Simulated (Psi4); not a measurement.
# H2Se (hydrogen selenide): a chain of runs, part 2 of 2

Psi4 1.11. The steps go on from the part before.

### Step 3. Vibrational wavenumbers at wB97X-D/6-31G(d) (density fitting with def2-universal-jkfit, Cartesian functions) (run 2)

File h2se.xyz:

```xyz
3
H2Se
Se     0.560793    -0.274765     0.280257
H      0.040603     1.095816     0.141638
H     -0.611839    -0.815950    -0.427104
```

File calc.py:

```python
import psi4

psi4.set_memory(1600000000)
psi4.set_num_threads(1)
psi4.core.set_output_file('output.dat', False)

with open('h2se.xyz') as f:
    atoms = ''.join(f.readlines()[2:])
molecule = psi4.geometry('0 1\n' + atoms + '')

psi4.set_options({
    'reference': 'rks',
    't': 400.0,
    'rotational_symmetry_number': 2,
    'df_basis_scf': 'def2-universal-jkfit',
})

e_tot = psi4.frequencies("wb97x-d/6-31G*", molecule=molecule)
print(f'total energy {e_tot:.8f} hartree = {e_tot * 27.211386:.5f} eV')
for k in ('ZPVE', 'ENTHALPY', 'GIBBS FREE ENERGY'):
    print(f'{k}: {psi4.variable(k):.8f} Eh')
```

Started as:

```console
$ python calc.py
```

output.dat (excerpt; [...] marks lines left out):

```text
[...]
  Running in cs symmetry.
[...]
  Nuclear repulsion =   24.689266834749429
[...]
  Multiplicity = 1
[...]
  Nalpha       = 18
  Nbeta        = 18
[...]
    Number of basis functions: 39
[...]
   @DF-RKS iter   1: -2401.79631518608812   -1.93338e+00   7.23965e-02 ADIIS/DIIS
[...]
  Running in c1 symmetry.
[...]
   @DF-RKS iter  10: -2402.51619497876254   -3.18323e-12   1.57963e-09 DIIS
[...]
    Orbital Energies [Eh]
    ---------------------
    Doubly Occupied:
       1A   -454.170931     2A    -58.271976     3A    -52.304980
       4A    -52.303906     5A    -52.301342     6A     -7.957356
       7A     -5.895041     8A     -5.891280     9A     -5.880934
      10A     -2.218588    11A     -2.217428    12A     -2.208880
      13A     -2.205848    14A     -2.204296    15A     -0.812223
      16A     -0.503788    17A     -0.437550    18A     -0.324459
[...]
  @DF-RKS Final Energy: -2402.51619497876254
   => Energetics <=
    Nuclear Repulsion Energy =             24.6892468654427439
    One-Electron Energy =               -3393.0781916047985760
    Two-Electron Energy =                1031.5579149692614465
    DFT Exchange-Correlation Energy =     -65.6850152560712388
    Empirical Dispersion Energy =          -0.0001499525971722
    VV10 Nonlocal Energy =                  0.0000000000000000
    Total Energy =                      -2402.5161949787629965
[...]
  -Total Gradient:
     Atom            X                  Y                   Z
    ------   -----------------  -----------------  -----------------
       1       -0.000193666364     0.000085517345    -0.000000000272
       2       -0.000225063707     0.000093206979     0.000000009652
       3       -0.000220854174     0.000103098724    -0.000000009383
[...]
  ==> Harmonic Vibrational Analysis <==
[...]
  Freq [cm^-1]                1103.5041           2470.0939           2488.8180
[...]
  IR activ [km/mol]             6.4238             27.6550             35.3747
[...]
  Total E_0, Enthalpy at 0 [K]                                                        -2402.50238352 [Eh]
[...]
  Total H, Enthalpy at  400.00 [K]                                                    -2402.49721681 [Eh]
[...]
  Total G, Gibbs energy at  400.00 [K]                                                -2402.53218448 [Eh]
[...]
```

On the terminal:

```text
total energy -2402.51619472 hartree = -65375.79555 eV
ZPVE: 0.01381120 Eh
ENTHALPY: -2402.49721681 Eh
GIBBS FREE ENERGY: -2402.53218448 Eh
```

It took 82 s on 1 thread of AMD EPYC, shared host; peak memory 0.34 GiB.

### Step 4. The energy at CCSD(T)/cc-pVTZ (run 3)

File job.in:

```
memory 1600 MB

molecule m {
  Se
  H 1 R2
  H 1 R3 2 A3

  R2 = 1.472517
  R3 = 1.472517
  A3 = 90.89034
  units angstrom
  symmetry c1
}

set {
  basis cc-pVTZ
  scf_type pk
  freeze_core true
}

energy("ccsd(t)")
```

Started as:

```console
$ psi4 job.in job.out -n 1
```

job.out (excerpt; [...] marks lines left out):

```text
[...]
  Running in c1 symmetry.
[...]
  Nuclear repulsion =   24.689264291910689
[...]
  Multiplicity = 1
[...]
  Nalpha       = 18
  Nbeta        = 18
[...]
    Number of basis functions: 71
[...]
   @RHF iter   1: -2400.56682695437985   -2.52427e+00   2.00474e-02 ADIIS/DIIS
[...]
   @RHF iter  10: -2401.04832989587794   -2.27374e-12   4.41793e-09 DIIS
[...]
    Orbital Energies [Eh]
    ---------------------
    Doubly Occupied:
       1A   -460.840686     2A    -60.643158     3A    -54.244059
       4A    -54.243548     5A    -54.242778     6A     -8.908994
       7A     -6.643274     8A     -6.640594     9A     -6.635853
      10A     -2.634619    11A     -2.632741    12A     -2.626527
      13A     -2.623266    14A     -2.622706    15A     -0.927003
      16A     -0.551255    17A     -0.477426    18A     -0.359326
[...]
  @RHF Final Energy: -2401.04832989587794
   => Energetics <=
    Nuclear Repulsion Energy =             24.6892642919106891
    One-Electron Energy =               -3394.4795653408232283
    Two-Electron Energy =                 968.7419711530347968
    Total Energy =                      -2401.0483298958779415
[...]
 Multipole Moments:
 ------------------------------------------------------------------------------------
     Multipole            Electronic (a.u.)      Nuclear  (a.u.)        Total (a.u.)
 ------------------------------------------------------------------------------------
 L = 1.  Multiply by 2.5417464519 to convert [e a0] to [Debye]
 Dipole X            :          0.0000000            0.0000000            0.0000000
 Dipole Y            :         -0.0000000            0.0000000           -0.0000000
 Dipole Z            :         -1.8471868            2.1755261            0.3283393
 Magnitude           :                                                    0.3283393
[...]
      * MP2 total energy                      = -2401.284626665442374
[...]
      * CCSD total energy                     = -2401.302999425798589
[...]
      * CCSD(T) total energy                  = -2401.312082980550258
[...]
```

Wall time 83 s (1 thread of AMD EPYC, shared host); peak memory 1 GiB.

### Step 5. What came out

This closing draws on all 2 parts.

| quantity | value |
| --- | --- |
| run 1, wB97X-D/6-31G*: total energy at the end | -2402.51619 Eh |
| run 1, wB97X-D/6-31G*: dipole moment | 1.03 D |
| run 1, wB97X-D/6-31G*: HOMO energy | -8.83 eV |
| run 1, wB97X-D/6-31G*: LUMO energy | 2.13 eV |
| run 1, wB97X-D/6-31G*: HOMO–LUMO gap | 10.96 eV |
| run 1, wB97X-D/6-31G*: dispersion energy | -0.39 kJ/mol |
| run 2, wB97X-D/6-31G*: lowest harmonic wavenumber | 1104 cm⁻¹ |
| run 2, wB97X-D/6-31G*: highest harmonic wavenumber | 2489 cm⁻¹ |
| run 2, wB97X-D/6-31G*: zero-point energy | 36.3 kJ/mol |
| run 2, wB97X-D/6-31G*: ideal-gas entropy at 400 K (symmetry number 2 as used) | 54.9 cal/(mol K) |
| run 3, CCSD(T)/cc-pVTZ: total energy | -2401.31208 Eh |
| run 3, CCSD(T)/cc-pVTZ: HOMO energy (Hartree–Fock orbitals) | -9.78 eV |
| run 3, CCSD(T)/cc-pVTZ: LUMO energy (Hartree–Fock orbitals) | 3.31 eV |
| run 3, CCSD(T)/cc-pVTZ: HOMO–LUMO gap (Hartree–Fock orbitals) | 13.09 eV |
| run 3, CCSD(T)/cc-pVTZ: correlation energy (9 core orbitals frozen) | -263.8 mEh |
| run 3, CCSD(T)/cc-pVTZ: (T) correction | -9.08 mEh |
| run 3, CCSD(T)/cc-pVTZ: T1 diagnostic | 0.008 |

What this shows: The optimisation (run 1, wB97X-D/6-31G*) took 3 steps and changed the energy by -0.001 eV. All 3 modes (run 2, wB97X-D/6-31G*) are real, so the shape is a minimum at this level. At wB97X-D/6-31G*: Experiment gives 0.63 D for the dipole moment (NIST CCCBDB), so the computed value is 0.40 D (63 %) too high. The triples (run 3, CCSD(T)/cc-pVTZ) make up 3.4 % of the correlation energy.
